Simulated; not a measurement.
**AlGeH₂ (doublet): correlated methods under varied settings**

Aim: run AlGeH₂ (doublet) at one geometry under a spread of methods and options, and see what each costs and gives.

The runs use an electronic-structure code, Gaussian basis; the settings change from run to run.

23 further runs of the same task are left out: 2 for a known fault of the program, 9 that didn't finish, 12 set aside as unsound or not needed.

### 1 What is computed

The geometry is a PBE0/def2-TZVP stationary point (not a proven minimum) of the parent state, kept for this charge and spin. No spin-orbit coupling is included. The filled d shell of Ge may be among the frozen orbitals whatever the setting's name suggests; the logs give the count.

4 atoms, charge 0, spin multiplicity 2.

Atoms are counted from 1 here; the program's logs count them from 0.

Bond lengths: Ge1–Al2 2.591 Å, Ge1–H3 1.715 Å, Al2–H3 1.819 Å, Al2–H4 1.618 Å. Angles: Al2–Ge1–H3 44.4°, Ge1–Al2–H3 41.3°, Ge1–Al2–H4 102.7°, H3–Al2–H4 144.0°, Ge1–H3–Al2 94.3°.

### 2 BCCD(T) on ROHF/6-31G

in.yaml

```yaml
crystal:
  periodic: [false, false, false]
  atoms:
    - {symbol: Ge, position_ang: [0.000000, -0.029427, 0.728639]}
    - {symbol: Al, position_ang: [0.000000, 0.088406, -1.859750]}
    - {symbol: H, position_ang: [0.000000, 1.225864, -0.440379]}
    - {symbol: H, position_ang: [0.000000, -1.471647, -2.287408]}
basis:
  gaussian: {orbitals: 6-31G}
magnetization: {spin_polarized: false, initial_magnetization: 1}
correlation: {method: bccd_t, electrons: valence}
```

Launch:

```sh
$ dft run in.yaml --threads 1 --pin off --events-out ev --progress --plain --max-ram 2393MiB
```

Standard output, cut to the lines that bear on the results:

```text
Functional definition: HF
  name "HF"
  cite "Fock, Z. Phys. 61, 126 (1930) doi:10.1007/BF01340294"
  parent pbe
[...]
452 factors; integrals over basis functions are off by at most 4.0e-4 eV
[...]
mean field -63074.15594190 eV, -2317.9324776665 hartree, gradient 2.6e-6 eV, S^2 0.750000; 25 other end points of the search recorded, 0 dependent functions left out
[...]
determinant -63074.15594190 eV, -2317.9324776665 hartree, with singles and doubles -63080.73596597 eV, -2318.1742890910 hartree
determinant -63073.43056457 eV, -2317.9058205412 hartree, with singles and doubles -63080.41801707 eV, -2318.1626046842 hartree
determinant -63073.23172869 eV, -2317.8985134575 hartree, with singles and doubles -63080.65312682 eV, -2318.1712448084 hartree
determinant -63073.21585505 eV, -2317.8979301120 hartree, with singles and doubles -63080.38271273 eV, -2318.1613072737 hartree
determinant -63073.19318602 eV, -2317.8970970404 hartree, with singles and doubles -63080.42384475 eV, -2318.1628188474 hartree
determinant -63073.05303467 eV, -2317.8919465732 hartree, with singles and doubles -63080.51112836 eV, -2318.1660264612 hartree
determinant -63072.89095364 eV, -2317.8859902054 hartree, with singles and doubles -63080.40085399 eV, -2318.1619739526 hartree
determinant -63072.76737000 eV, -2317.8814485904 hartree, with singles and doubles -63079.60605989 eV, -2318.1327658081 hartree
[...]
determinant -63070.85623039 eV, -2317.8112155052 hartree, with singles and doubles -63078.27903945 eV, -2318.0839987066 hartree
determinant -63074.15594190 eV, -2317.9324776665 hartree, with singles and doubles -63080.73689871 eV, -2318.1743233684 hartree
determinant -63073.43056457 eV, -2317.9058205412 hartree, with singles and doubles -63080.42512869 eV, -2318.1628660316 hartree
determinant -63073.23172869 eV, -2317.8985134575 hartree, with singles and doubles -63080.71820207 eV, -2318.1736362798 hartree
determinant -63073.21585505 eV, -2317.8979301120 hartree, with singles and doubles -63080.38243734 eV, -2318.1612971534 hartree
determinant -63073.19318602 eV, -2317.8970970404 hartree, with singles and doubles -63080.39306982 eV, -2318.1616878898 hartree
determinant -63073.05303467 eV, -2317.8919465732 hartree, with singles and doubles -63080.51280752 eV, -2318.1660881692 hartree
determinant -63072.89095364 eV, -2317.8859902054 hartree, with singles and doubles -63080.39645134 eV, -2318.1618121584 hartree
[...]
unrestricted determinant -63074.99663447 eV, -2317.9633725485 hartree, S^2 1.7686
14 core orbitals not correlated: weight in the atoms' cores, before any rotation towards them, 1.000 or more for the frozen orbitals, at most 0.000 for the correlated occupied ones
reference -63074.15594190 eV, -2317.9324776665 hartree; 10, 9 occupied and 22, 23 virtual orbitals, 452 factors
second order -6.19193540 eV of doubles, -0.01766605 eV of singles
cycle   1  -6.57718375 eV  change    3.8e-3 eV  update   6.5e-3
[...]
cycle  10  -6.57325956 eV  change    1.6e-6 eV  update   1.9e-5
perturbative correction -0.12006411 eV, -0.0044122746 hartree
Total energy: -63080.84926557 eV, -2318.1784527744 hartree
```

Wall time 28 s (1 thread of Arm Neoverse V1, shared host).

From the report: correlation -6.6933 eV; largest double amplitude 0.12.

### 3 CCSD(T) on UHF/cc-pVDZ

in.yaml: that of step 2 with these lines changed.

```diff
@@ -8,4 +8,6 @@
 basis:
-  gaussian: {orbitals: 6-31G}
-magnetization: {spin_polarized: false, initial_magnetization: 1}
-correlation: {method: bccd_t, electrons: valence}
+  gaussian: {orbitals: cc-pVDZ, point_charges: [{charge: 0.50, position_ang: [3.596, 0.684, 0.368]}]}
+magnetization: {spin_polarized: true, initial_magnetization: 1}
+correlation: {method: ccsd_t, electrons: valence}
+scf: {omitted_lower_state_checks: [cluster_reference]}
+output: {forces: true}
```

Launched as before.

Standard output, cut to the lines that bear on the results:

```text
Functional definition: HF
  name "HF"
  cite "Fock, Z. Phys. 61, 126 (1930) doi:10.1007/BF01340294"
  parent pbe
[...]
596 factors; integrals over basis functions are off by at most 1.3e-3 eV
[...]
mean field -63084.74225743 eV, -2318.3215175865 hartree, gradient 3.8e-6 eV, S^2 1.785612; 10 other end points of the search recorded, 0 dependent functions left out
14 core orbitals not correlated: weight in the atoms' cores, before any rotation towards them, 1.000 or more for the frozen orbitals, at most 0.000 for the correlated occupied ones
reference -63084.74225743 eV, -2318.3215175865 hartree; 10, 9 occupied and 31, 32 virtual orbitals, 596 factors
second order -3.57119773 eV of doubles, -0.00000000 eV of singles
cycle   1  -4.16802680 eV  change   -6.0e-1 eV  update   7.9e-2
[...]
cycle  25  -4.49984793 eV  change    1.2e-7 eV  update   4.3e-7
perturbative correction -0.16664988 eV, -0.0061242703 hartree
WARN: the results are in doubt because among natural orbitals full CI differs from the method by +0.155 eV
[...]
Total energy: -63089.40875525 eV, -2318.4930082182 hartree
Atom 0 at     0.000000    -0.029427     0.728639 Å, force     0.190734     0.016390     0.442947 eV/Å
Atom 1 at     0.000000     0.088406    -1.859750 Å, force     0.147317    -0.078914    -0.539677 eV/Å
Atom 2 at     0.000000     1.225864    -0.440379 Å, force    -0.168565     0.027334     0.040912 eV/Å
Atom 3 at     0.000000    -1.471647    -2.287408 Å, force    -0.104141     0.060403     0.013159 eV/Å
Dipole moment:    -0.246303     0.078688    -0.224148 e Å
In doubt: among natural orbitals full CI differs from the method by +0.155 eV
Checks for a lower state left out: cluster_reference
```

Run time: 21 s. Hardware: 1 thread of Arm Neoverse V1, shared host.

From the report: ⟨S²⟩ of the determinant 1.786 (pure doublet: 0.75); correlation -4.6665 eV; T1 0.020; largest double amplitude 0.06. The determinant is far from a pure spin state, so its energy mixes those of several spin states (harmless only where they are near-degenerate, as at dissociation). The program marks this result as in doubt; its last lines say why.

### 4 CCSDT on UHF/6-31G*

in.yaml

```yaml
crystal:
  periodic: [false, false, false]
  atoms:
    - {symbol: Ge, position_ang: [0.000000, -0.029427, 0.728639]}
    - {symbol: Al, position_ang: [0.000000, 0.088406, -1.859750]}
    - {symbol: H, position_ang: [0.000000, 1.225864, -0.440379]}
    - {symbol: H, position_ang: [0.000000, -1.471647, -2.287408]}
basis:
  gaussian: {orbitals: "6-31G*"}
magnetization: {spin_polarized: true, initial_magnetization: 1}
correlation: {method: ccsdt, electrons: outside_noble_gas}
```

Same command.

Standard output, cut to the lines that bear on the results:

```text
Functional definition: HF
  name "HF"
  cite "Fock, Z. Phys. 61, 126 (1930) doi:10.1007/BF01340294"
  parent pbe
[...]
963 factors; integrals over basis functions are off by at most 2.5e-7 eV
[...]
mean field -63077.24734090 eV, -2318.0460844843 hartree, gradient 2.3e-6 eV, S^2 1.786298; 20 other end points of the search recorded, 0 dependent functions left out
determinant -63077.24734090 eV, -2318.0460844843 hartree, with singles and doubles -63080.76092250 eV, -2318.1752062263 hartree
determinant -63076.99057075 eV, -2318.0366483553 hartree, with singles and doubles -63080.58948593 eV, -2318.1689060488 hartree
determinant -63076.97773261 eV, -2318.0361765624 hartree, with singles and doubles -63080.57308490 eV, -2318.1683033218 hartree
determinant -63076.92539636 eV, -2318.0342532406 hartree, with singles and doubles -63080.55762244 eV, -2318.1677350871 hartree
[...]
determinant -63076.97773261 eV, -2318.0361765624 hartree, with singles and doubles -63080.58887219 eV, -2318.1688834941 hartree
determinant -63076.92539636 eV, -2318.0342532406 hartree, with singles and doubles -63080.57583448 eV, -2318.1684043671 hartree
determinant -63075.28959718 eV, -2317.9741387295 hartree, with singles and doubles -63080.05000266 eV, -2318.1490804042 hartree
19 core orbitals not correlated: weight in the atoms' cores, before any rotation towards them, 1.000 or more for the frozen orbitals, at most 0.000 for the correlated occupied ones
reference -63077.24734090 eV, -2318.0460844843 hartree; 5, 4 occupied and 34, 35 virtual orbitals, 963 factors
second order -2.64177603 eV of doubles, -0.00000000 eV of singles
cycle   1  -3.19800672 eV  change   -5.6e-1 eV  update   8.4e-2
[...]
cycle  36  -3.82047822 eV  change    1.2e-7 eV  update   6.0e-7
WARN: the results are in doubt because among natural orbitals full CI differs from the method by +0.308 eV
Total energy: -63081.06781912 eV, -2318.1864844692 hartree
In doubt: among natural orbitals full CI differs from the method by +0.308 eV
```

Run time: 53 s. Hardware: 1 thread of Arm Neoverse V1, shared host.

From the report: ⟨S²⟩ of the determinant 1.786 (pure doublet: 0.75); correlation -3.8205 eV; T1 0.041; largest double amplitude 0.56. The determinant is far from a pure spin state, so its energy mixes those of several spin states (harmless only where they are near-degenerate, as at dissociation). Mind the lines of doubt at the end of the log.

### 5 The runs in one table

 † marks a result that the program doubts.

```csv
level,correlated,functions,energy (eV),time
BCCD(T) on ROHF/6-31G,valence,46,-63080.8493,28 s
CCSD(T) on UHF/cc-pVDZ (beside a point charge) †,valence,55,-63089.4088,21 s
CCSDT on UHF/6-31G* †,outside noble gas,58,-63081.0678,53 s
```

### 6 Summary of results

| quantity | value |
| --- | --- |
| runs | 3 |
| quickest | CCSD(T) on UHF/cc-pVDZ (beside a point charge) †, 21 s |
| slowest | CCSDT on UHF/6-31G* †, 53 s |

Total energies in different bases, with other cores or another treatment of relativity can't be set against each other. CCSDT on UHF/6-31G* † took 3 times as long as CCSD(T) on UHF/cc-pVDZ (beside a point charge) †; the jobs differ in more than the method.
